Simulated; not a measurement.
# GaH2+ (triplet): trial inputs and their diagnosis at angle H2–Ga1–H3 = 71.9°

4 inputs are run for GaH2+ (triplet) as typed; the log has to tell whether the result can be used and what must change.

Program: an electronic-structure code, Gaussian basis. Level of theory: the settings change from run to run. These are calculated values, not measurements.

9 further runs of the same task are left out: 6 that didn't finish, 3 set aside as unsound or not needed.

## (1) The geometry

The geometry derives from a PBE0/def2-TZVP stationary point (not a proven minimum). One angle is set to the value named; bond lengths are kept. No spin-orbit coupling is included. The filled d shell of Ga may be among the frozen orbitals whatever the setting's name suggests; the logs give the count.

3 atoms, charge 1, spin multiplicity 3.

Atoms are counted from 1 here; the program's logs count them from 0.

Bond lengths: Ga1–H2 1.768 Å, Ga1–H3 1.768 Å. Angles: H2–Ga1–H3 71.9°.

## (2) Try 1

Input file in.yaml:

```yaml
crystal:
  periodic: [false, false, false]
  atoms:
    - {symbol: Ga, position_ang: [0.000000, 0.000000, -0.040218]}
    - {symbol: H, position_ang: [0.000000, 1.038252, 1.391008]}
    - {symbol: H, position_ang: [0.000000, -1.038252, 1.391008]}
basis:
  gaussian: {orbitals: cc-pVDZ}
total_charge: 1
magnetization: {spin_polarized: false, initial_magnetization: 2}
correlation: {active_space: {window: {electrons: 4, orbitals: 3}, fixed_orbitals: true, states: [{multiplicity: 3, weights: [1, 1, 1, 1]}], root: 3}}
output: {forces: true}
```

The run is started by

```
dft run in.yaml --threads 1 --pin off --events-out ev --progress --plain --max-ram 2393MiB
```

What it wrote:

```text
Functional definition: HF
  name "HF"
  cite "Fock, Z. Phys. 61, 126 (1930) doi:10.1007/BF01340294"
  parent pbe
  exchange = exact_x
  correlation = 0
719 factors; integrals over basis functions are off by at most 1.2e-7 eV
mean field evaluation 1: about -52353.8239 eV, gradient 4.7e0 eV
mean field evaluation 2: about -52353.8340 eV, gradient 4.7e0 eV
mean field evaluation 4: about -52354.1196 eV, gradient 3.0e-1 eV
mean field evaluation 8: about -52354.1205 eV, gradient 3.9e-4 eV
mean field evaluation 16: about -52353.7049 eV, gradient 2.7e0 eV
mean field -52354.12053915 eV, -1923.9784429163 hartree, gradient 2.2e-6 eV, S^2 2.000000; 2 other end points of the search recorded, 0 dependent functions left out
reference -52354.12053915 eV, -1923.9784429163 hartree; 17, 15 occupied and 20, 22 virtual orbitals, 719 factors
Error: 4 states are sought, and the space of determinants holds 3 states of this symmetry and spin
```

Run time: 3.1 s. Hardware: 1 thread of Intel Xeon at 2.50GHz, shared host.

Diagnosis: The run stopped with an error. It says: «4 states are sought, and the space of determinants holds 3 states of this symmetry and spin». Cure: ask for fewer states or enlarge the space.

## (3) Try 2

Input file in.yaml:

```yaml
crystal:
  periodic: [false, false, false]
  atoms:
    - {symbol: Ga, position_ang: [0.000000, 0.000000, -0.040218]}
    - {symbol: H, position_ang: [0.000000, 1.038252, 1.391008]}
    - {symbol: H, position_ang: [0.000000, -1.038252, 1.391008]}
basis:
  gaussian: {orbitals: STO-3G}
total_charge: 1
magnetization: {spin_polarized: false, initial_magnetization: 2}
correlation: {active_space: {window: {electrons: 4, orbitals: 4}, places: [1, 2]}}
scf: {omitted_lower_state_checks: [cluster_reference]}
```

The command is unchanged.

What it wrote:

```text
Error: invalid value for `correlation.active_space`: name one of window, places and ras
```

Run time: 0.08 s. Hardware: 1 thread of Intel Xeon at 2.50GHz, shared host.

Diagnosis: The run was refused. The active space is defined twice. To mend it, keep one definition.

## (4) Try 3

Input file in.yaml:

```yaml
crystal:
  periodic: [false, false, false]
  atoms:
    - {symbol: Ga, position_ang: [0.000000, 0.000000, -0.040218]}
    - {symbol: H, position_ang: [0.000000, 1.038252, 1.391008]}
    - {symbol: H, position_ang: [0.000000, -1.038252, 1.391008]}
basis:
  gaussian: {orbitals: "6-31G*"}
total_charge: 1
correlation: {method: sc_nevpt2, electrons: outside_noble_gas, active_space: {window: {electrons: 4, orbitals: 4}}}
magnetization: {spin_polarized: true, initial_magnetization: 2}
```

The command is unchanged.

What it wrote:

```text
Error: invalid value for `correlation.active_space`: it starts from restricted Hartree–Fock orbitals; set hamiltonian.xc: hf without magnetization.spin_polarized
```

Wall time 0.03 s (1 thread of Intel Xeon at 2.50GHz, shared host).

What is wrong: The run was refused. An active space is asked on unrestricted orbitals. Fix: drop spin_polarized: true.

## (5) Try 4

Input file in.yaml:

```yaml
crystal:
  periodic: [false, false, false]
  atoms:
    - {symbol: Ga, position_ang: [0.300000, 1.038252, 1.391008]}
    - {symbol: H, position_ang: [0.000000, 1.038252, 1.391008]}
    - {symbol: H, position_ang: [0.000000, -1.038252, 1.391008]}
basis:
  gaussian: {orbitals: "6-31G*"}
total_charge: 1
magnetization: {spin_polarized: false, initial_magnetization: 2}
correlation: {method: bccd_t, electrons: outside_noble_gas, diis_vectors: 2}
output: {forces: true}
```

Launched as before.

What it wrote:

```text
Functional definition: HF
  name "HF"
  cite "Fock, Z. Phys. 61, 126 (1930) doi:10.1007/BF01340294"
  parent pbe
  exchange = exact_x
  correlation = 0
375 factors; integrals over basis functions are off by at most 4.5e-4 eV
mean field evaluation 1: about -52064.2428 eV, gradient 4.5e1 eV
mean field evaluation 2: about -52064.3557 eV, gradient 4.4e1 eV
mean field evaluation 4: about -52066.0208 eV, gradient 1.7e0 eV
mean field evaluation 8: about -52066.0747 eV, gradient 1.7e-1 eV
mean field evaluation 16: about -52065.9543 eV, gradient 1.7e0 eV
mean field evaluation 32: about -52065.3456 eV, gradient 5.7e-1 eV
mean field evaluation 64: about -52064.8216 eV, gradient 6.0e0 eV
mean field evaluation 96: about -52064.7472 eV, gradient 2.6e1 eV
mean field evaluation 128: about -52066.0425 eV, gradient 1.8e0 eV
mean field evaluation 160: about -52059.6764 eV, gradient 8.3e-1 eV
mean field -52066.07522457 eV, -1913.3929728497 hartree, gradient 5.7e-6 eV, S^2 2.000000; 7 other end points of the search recorded, 0 dependent functions left out
mean field evaluation 192: about -52065.3983 eV, gradient 3.5e-1 eV
determinant -52066.07522457 eV, -1913.3929728497 hartree, with singles and doubles -52067.33414487 eV, -1913.4392373173 hartree
determinant -52065.27500117 eV, -1913.3635651819 hartree, with singles and doubles -52066.63106812 eV, -1913.4133997233 hartree
determinant -52063.50826312 eV, -1913.2986387563 hartree, with singles and doubles -52064.77060575 eV, -1913.3450289922 hartree
14 core orbitals not correlated: weight in the atoms' cores, before any rotation towards them, 0.986 or more for the frozen orbitals, at most 0.003 for the correlated occupied ones
reference -52066.07522457 eV, -1913.3929728497 hartree; 3, 1 occupied and 22, 24 virtual orbitals, 375 factors
second order -0.81480888 eV of doubles, -0.05764011 eV of singles
cycle   1  -1.25786753 eV  change   -4.2e-2 eV  update   1.2e-2
cycle   2  -1.25753829 eV  change    3.3e-4 eV  update   4.1e-3
cycle   3  -1.25782348 eV  change   -2.9e-4 eV  update   1.9e-3
cycle   4  -1.25777414 eV  change    4.9e-5 eV  update   8.3e-4
cycle   5  -1.25777114 eV  change    3.0e-6 eV  update   3.3e-4
cycle   6  -1.25788849 eV  change   -1.2e-4 eV  update   1.6e-4
cycle   7  -1.25797500 eV  change   -8.7e-5 eV  update   6.9e-5
cycle   8  -1.25800320 eV  change   -2.8e-5 eV  update   2.6e-5
cycle   9  -1.25800511 eV  change   -1.9e-6 eV  update   1.1e-5
cycle  10  -1.25800269 eV  change    2.4e-6 eV  update   5.7e-6
cycle  11  -1.25800079 eV  change    1.9e-6 eV  update   2.7e-6
cycle  12  -1.25800018 eV  change    6.0e-7 eV  update   1.2e-6
cycle  13  -1.25799999 eV  change    1.9e-7 eV  update   5.9e-7
cycle  14  -1.25800001 eV  change   -1.4e-8 eV  update   2.6e-7
perturbative correction -0.01509936 eV, -0.0005548912 hartree
the calculation of the forces begins
Total energy: -52067.34832394 eV, -1913.4397583885 hartree
Atom 0 at     0.300000     1.038252     1.391008 Å, force  2265.623005    -0.358250     0.000000 eV/Å
Atom 1 at     0.000000     1.038252     1.391008 Å, force -2265.674763     0.165928    -0.000000 eV/Å
Atom 2 at     0.000000    -1.038252     1.391008 Å, force     0.051758     0.192322     0.000000 eV/Å
Dipole moment:    -0.063138    -0.202106    -0.000000 e Å
```

Run time: 13 s. Hardware: 1 thread of Intel Xeon at 2.50GHz, shared host.

Diagnosis: The run converged, which proves nothing about the input. One atom lies on top of another. The shortest distance is 0.30 Å, against 1.77 Å in the geometry of step 1. Its energy belongs to another geometry. Cure: restore its position.

## (6) How the runs ended

```csv
try,level,ended,cause,time
1,"CASCI(4,3)/cc-pVDZ",stopped by an error,"4 states are sought, and the space of determinants holds 3 states of this symmetry and spin",3.1 s
2,"CASSCF(4,4)/STO-3G",refused,the active space is defined twice,0.08 s
3,"NEVPT2(4,4)/6-31G*",refused,an active space is asked on unrestricted orbitals,0.03 s
4,BCCD(T) on ROHF/6-31G*,converged,one atom lies on top of another,13 s
```

1 stopped by an error, 2 refused, 1 converged. The input that converges on a wrong geometry or spin is the dangerous one: no error points at it, so geometry and ⟨S²⟩ have to be checked.
